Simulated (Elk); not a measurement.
# ZnSe: the cost of one run

Method: DFT TB-mBJ, all-electron APW+lo, scalar-relativistic unless said, in Elk 11.2.3 (patched build).

4 further runs of the same task are left out: 1 that didn't finish, 3 set aside as unsound or not needed.

## 1. The system as given

The structure is cubic, space group F-43m (No. 216). Conventional cell: a = 5.668 Å, b = 5.668 Å, c = 5.668 Å, α = 90.00°, β = 90.00°, γ = 90.00°. Zn (site symmetry -43m) has 4 Se at 2.45 Å as nearest neighbours. Se (site symmetry -43m) is surrounded by 4 Zn at 2.45 Å.

Structure file:

```cif
data_structure
_symmetry_space_group_name_H-M 'F-43m'
_symmetry_Int_Tables_number 216
_cell_length_a 5.6676
_cell_length_b 5.6676
_cell_length_c 5.6676
_cell_angle_alpha 90.000
_cell_angle_beta 90.000
_cell_angle_gamma 90.000
_cell_volume 182.05
loop_
_atom_site_label
_atom_site_type_symbol
_atom_site_symmetry_multiplicity
_atom_site_Wyckoff_symbol
_atom_site_fract_x
_atom_site_fract_y
_atom_site_fract_z
_atom_site_occupancy
Zn1 Zn 4 a 0.00000 0.00000 0.00000 1
Se1 Se 4 c 0.25000 0.25000 0.25000 1
```

Cartesian axes are those of the input's lattice vectors. The structure goes back to a database entry.

## 2. TB-mBJ in place of PBEsol, ground state, Elk

elk.in reads:

```
tasks
  0

xctype
  100 208 12

rgkmax
  7.5

gmaxvr
  14.0

lmaxapw
  9

lmaxo
  7

lmaxi
  2

nrmtscf
  1.5

lradstp
  4

nempty
  5

epspot
  0.6

epsengy
  1e-07

maxscl
  120

swidth
  0.001

mixtype
  1

beta0
  0.15

sppath
  './'

avec
  0.00000000000 5.35510589196 5.35510589196
  5.35510589196 0.00000000000 5.35510589196
  5.35510589196 5.35510589196 0.00000000000

atoms
  2
  'Zn.in'
  1
  0.000000000000 0.000000000000 0.000000000000   0.000 0.000 0.000
  'Se.in'
  1
  0.750000000000 0.750000000000 0.750000000000   0.000 0.000 0.000

ngridk
  8 8 8
```

The species files are Elk's own, with muffin-tin radii of Se 2.13, Zn 2.13 bohr.

Run with:

```
$ OMP_NUM_THREADS=1 elk
```

**Question.** How long does this run take on 1 thread of Arm Neoverse V1, shared host, and how much memory does it need?

About 95 s, with a peak of 0.07 GiB.
